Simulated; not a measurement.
# C₂H₆FIn: a few dozen steps of dynamics

What does C₂H₆FIn do in its first 20 fs at constant energy, with the temperature set to 1000 K?

Program: an electronic-structure code, Gaussian basis. Level of theory: BLYP/def2-SVP. These are calculated values, not measurements.

## (1) Structure used throughout

An earlier PBE0-D4 in a triple-zeta def2 set relaxation fixed the geometry. In takes the def2 core potential; no spin-orbit term is included.

SMILES `[CH3][In]([CH3])[F]`, 10 atoms, charge 0, spin multiplicity 1.

Atoms are counted from 1 here; the program's logs count them from 0.

Bond lengths: C1–In2 2.131 Å, C1–H5 1.089 Å, C1–H6 1.091 Å, C1–H7 1.091 Å, In2–C3 2.131 Å, In2–F4 1.980 Å, C3–H8 1.089 Å, C3–H9 1.091 Å, C3–H10 1.091 Å. Angles: In2–C1–H5 112.3°, In2–C1–H6 108.5°, In2–C1–H7 108.5°, H5–C1–H6 109.5°, H5–C1–H7 109.6°, H6–C1–H7 108.2°, C1–In2–C3 144.4°, C1–In2–F4 107.8°, C3–In2–F4 107.8°, In2–C3–H8 112.3°, In2–C3–H9 108.5°, In2–C3–H10 108.5°, H8–C3–H9 109.6°, H8–C3–H10 109.6°, H9–C3–H10 108.2°.

## (2) The run

Input file in.yaml:

```yaml
crystal:
  periodic: [false, false, false]
  atoms:
    - {symbol: C, position_ang: [-0.920003, 1.809632, -0.265338]}
    - {symbol: In, position_ang: [-0.215189, -0.124778, 0.284807]}
    - {symbol: C, position_ang: [1.231913, -1.628758, -0.145669]}
    - {symbol: F, position_ang: [-1.344971, -0.779834, 1.773187]}
    - {symbol: H, position_ang: [-0.340640, 2.245570, -1.078226]}
    - {symbol: H, position_ang: [-1.965250, 1.725501, -0.566446]}
    - {symbol: H, position_ang: [-0.868052, 2.459122, 0.609678]}
    - {symbol: H, position_ang: [1.897494, -1.342302, -0.958946]}
    - {symbol: H, position_ang: [1.816612, -1.815412, 0.756293]}
    - {symbol: H, position_ang: [0.708096, -2.548731, -0.409350]}
basis:
  gaussian: {orbitals: def2-SVP}
hamiltonian: {xc: {name: BLYP}}
md: {timestep: 1 fs, n_steps: 20, ensemble: nve, temperature: 1000, initial_velocities: maxwell_boltzmann, seed: 95}
```

Started as:

```
> dft run in.yaml --threads 4 --pin off --events-out ev --progress --plain --max-ram 10444MiB
```

Output (excerpt; [...] marks lines left out):

```text
Functional definition: BLYP
  name "BLYP"
  cite "Becke, Phys. Rev. A 38, 3098 (1988) doi:10.1103/PhysRevA.38.3098"
  cite "Lee, Yang & Parr, Phys. Rev. B 37, 785 (1988) doi:10.1103/PhysRevB.37.785"
[...]
1128 factors; their error is unknown
[...]
mean field -10056.35981059 eV, -369.5644065935 hartree, gradient 2.8e-5 eV, S^2 0.000000; 0 other end points of the search recorded, 0 dependent functions left out
[...]
reference -10056.36017616 eV, -369.5644200283 hartree; 24, 24 occupied and 74, 74 virtual orbitals, 1128 factors
md step     0: t =     0.00 fs  T =  1000.0 K  F+E_penalty+E_count = -10056.35981059 eV  E_kin = 1.034080 eV  conserved = -10055.32573059 eV  (27 SCF iters)
[...]
md step     5: t =     5.00 fs  T =   795.5 K  F+E_penalty+E_count = -10056.14186973 eV  E_kin = 0.822598 eV  conserved = -10055.31927208 eV  (29 SCF iters)
[...]
md step    10: t =    10.00 fs  T =   703.9 K  F+E_penalty+E_count = -10056.04617224 eV  E_kin = 0.727853 eV  conserved = -10055.31831943 eV  (30 SCF iters)
[...]
md step    15: t =    15.00 fs  T =   624.9 K  F+E_penalty+E_count = -10055.96597720 eV  E_kin = 0.646155 eV  conserved = -10055.31982181 eV  (30 SCF iters)
[...]
md step    19: t =    19.00 fs  T =   623.5 K  F+E_penalty+E_count = -10055.96381558 eV  E_kin = 0.644727 eV  conserved = -10055.31908841 eV  (30 SCF iters)
[...]
md step    20: t =    20.00 fs  T =   652.4 K  F+E_penalty+E_count = -10055.99397399 eV  E_kin = 0.674660 eV  conserved = -10055.31931356 eV  (28 SCF iters)
Total energy: -10055.99434312 eV, -369.5509759120 hartree
Atom 0 at    -1.072484     1.975682    -0.113712 Å, force     0.970306    -0.396451    -1.499793 eV/Å
Atom 1 at    -0.212288    -0.125590     0.238872 Å, force    -0.190807    -0.325649     0.225562 eV/Å
Atom 2 at     1.392592    -1.830125     0.016013 Å, force    -1.270779    -0.159525     0.284942 eV/Å
Atom 3 at    -1.373897    -0.753136     1.786253 Å, force     0.216732     0.040112    -0.237721 eV/Å
Atom 4 at    -0.899644     2.445040    -1.131425 Å, force     0.010908    -0.544481     0.691442 eV/Å
Atom 5 at    -2.081667     2.170175     0.204459 Å, force    -1.197755    -0.510299     0.172429 eV/Å
Atom 6 at    -0.473921     2.486630     0.616369 Å, force     0.947518     0.756989     0.690497 eV/Å
Atom 7 at     1.951542    -1.752319    -0.907133 Å, force     0.656503     0.502617    -0.564463 eV/Å
Atom 8 at     2.037044    -1.810595     0.926603 Å, force    -0.250951    -0.028191    -0.309555 eV/Å
Atom 9 at     0.831927    -2.805113    -0.103072 Å, force     0.108326     0.664878     0.546661 eV/Å
Dipole moment:     0.453287     0.222620    -0.528768 e Å
```

Run time: 18 s. Hardware: 4 threads of Arm Neoverse V2, shared host.

## (3) Frames and traces

Step by step, with energies from the first frame:

```tsv
time (fs)	T (K)	potential (meV)	conserved (meV)	In2–C3 (Å)
0.0	1000	0.0	0.00	2.131
1.0	978	24.9	2.03	2.145
2.0	900	111.0	7.28	2.158
3.0	833	181.1	8.51	2.171
4.0	803	211.3	7.32	2.185
5.0	795	217.9	6.46	2.198
6.0	794	218.2	5.41	2.212
7.0	782	230.3	4.42	2.225
8.0	747	267.0	5.73	2.239
9.0	711	307.6	8.59	2.252
10.0	704	313.6	7.41	2.265
11.0	712	301.4	3.74	2.277
12.0	697	318.1	4.96	2.288
13.0	667	351.4	7.15	2.298
14.0	645	373.3	6.24	2.307
15.0	625	393.8	5.91	2.315
16.0	602	418.6	7.21	2.323
17.0	591	431.1	7.91	2.331
18.0	600	421.1	7.31	2.338
19.0	623	396.0	6.64	2.345
20.0	652	365.8	6.42	2.352
```

Positions (Å) and forces (eV/Å) at 20.0 fs:

```xyz
10

C    -1.072    1.976   -0.114    0.970   -0.396   -1.500
In   -0.212   -0.126    0.239   -0.191   -0.326    0.226
C     1.393   -1.830    0.016   -1.271   -0.160    0.285
F    -1.374   -0.753    1.786    0.217    0.040   -0.238
H    -0.900    2.445   -1.131    0.011   -0.544    0.691
H    -2.082    2.170    0.204   -1.198   -0.510    0.172
H    -0.474    2.487    0.616    0.948    0.757    0.690
H     1.952   -1.752   -0.907    0.657    0.503   -0.564
H     2.037   -1.811    0.927   -0.251   -0.028   -0.310
H     0.832   -2.805   -0.103    0.108    0.665    0.547
```

## (4) What came out

| quantity | value |
| --- | --- |
| length | 20 steps of 1.0 fs |
| temperature, first and last frame | 1000, 652 K |
| temperature, second half | mean 647 K, from 591 to 712 K |
| swing of the potential | 431 meV |
| largest change of the conserved energy | 8.59 meV |
| range of In2–C3 | 2.131 to 2.352 Å |

**Reading.** From 1000 K at the start the temperature swings between 591 and 1000 K: with 10 atoms it has no steady value yet; starting near a minimum, about half of the kinetic energy flows into the potential. The conserved energy moves by 8.59 meV, 2.0 % of the potential's swing, so the step is short enough for this stretch. In2–C3 swings most, by 0.22 Å; no bond breaks. A run of 20 fs gives no averages.
